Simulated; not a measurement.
Run this with the DFT code, driven from Python and show what comes out.

Script `run_ecut.py`:
```python
"""Convergence of BaTiO3 with the plane-wave cutoff."""

import csv

import dft as az

system = (
    az.Lattice.from_parameters(5.654733, 5.654733, 6.95518, alpha=90, beta=90, gamma=120)
    .space_group(160)
    .atom("Ba", (0.0, 0.0, 0.0))
    .atom("Ti", (1 / 3, 2 / 3, 0.151167))
    .atom("O", (0.497033, 0.994067, 0.011567))
    .primitive()
)

base = (
    system.calculation()
    .kpoints(mesh=(4, 4, 4))
    .occupations("fixed")
    .functional("LDA")
    .forces()
    .stress()
)

rows = []
for value in [250, 300, 350, 400, 450]:
    r = base.basis(value).run(threads=1, backend="cpu").report
    rows.append((value, r["free_energy_ev"] / len(r["lattice"]["sites"]), r["n_iterations"], sum(r["stress_gpa"][i][i] for i in range(3)) / 3, max(abs(f) for row in r["forces_ev_ang"] for f in row), r["n_pw"]))

with open("ecut.csv", "w", newline="") as handle:
    writer = csv.writer(handle)
    writer.writerow(["cutoff (eV)", "F/atom (eV)", "iterations", "P (GPa)", "max component (eV/A)", "plane waves"])
    writer.writerows([round(v, 5) if isinstance(v, float) else v for v in row] for row in rows)

# differences from the last row
for row in rows[:-1]:
    shift = 1000 * (row[1] - rows[-1][1])
    print(f"{row[0]}: {shift:+.2f} meV/atom" + ("  (within 1 meV)" if abs(shift) < 1 else ""))
```

```console
$ python run_ecut.py
DeckWarning: atom 2 (O): snapped [0.497033, 0.994067, 0.011567] → [0.4970335, 0.994067, 0.011567] within snap_tolerance 1e-3; before the move an operation that keeps the special position carried it 5.65e-6 Å, the largest such distance
DeckWarning: basis.ecutwfc = 250 eV is below the records' recommended 420 eV, and the density's cutoff is lower with it unless basis.ecutrho_ratio is high enough to keep the records' density cutoff: compare with a run at a higher cutoff
DeckWarning: basis.ecutwfc = 300 eV is below the records' recommended 420 eV, and the density's cutoff is lower with it unless basis.ecutrho_ratio is high enough to keep the records' density cutoff: compare with a run at a higher cutoff
DeckWarning: basis.ecutwfc = 350 eV is below the records' recommended 420 eV, and the density's cutoff is lower with it unless basis.ecutrho_ratio is high enough to keep the records' density cutoff: compare with a run at a higher cutoff
DeckWarning: basis.ecutwfc = 400 eV is below the records' recommended 420 eV, and the density's cutoff is lower with it unless basis.ecutrho_ratio is high enough to keep the records' density cutoff: compare with a run at a higher cutoff
250: +1372.19 meV/atom
300: +349.79 meV/atom
350: +69.09 meV/atom
400: +10.33 meV/atom
```
(Warnings from the package without file and line.)

`ecut.csv`, as written:
```csv
cutoff (eV),F/atom (eV),iterations,P (GPa),max component (eV/A),plane waves
250,-1979.52088,7,-9.40003,0.53338,587
300,-1980.54329,7,-7.2528,0.45764,745
350,-1980.82399,7,-6.02499,0.1652,949
400,-1980.88274,7,-6.06993,0.16584,1189
450,-1980.89308,8,-6.05231,0.1657,1359
```

Reading the output:
- No spin polarisation was allowed.
- Pressure is positive in compression.
- The starting cell is as deposited in a crystallographic database; the results hold for this polymorph, which needn't be the stable one.
- Shifts are counted from the last row, which is itself no proven limit.
- Hardware and time: 8 s on 1 thread of Arm Neoverse V2, with other jobs on the host, peak memory 0.39 GiB.
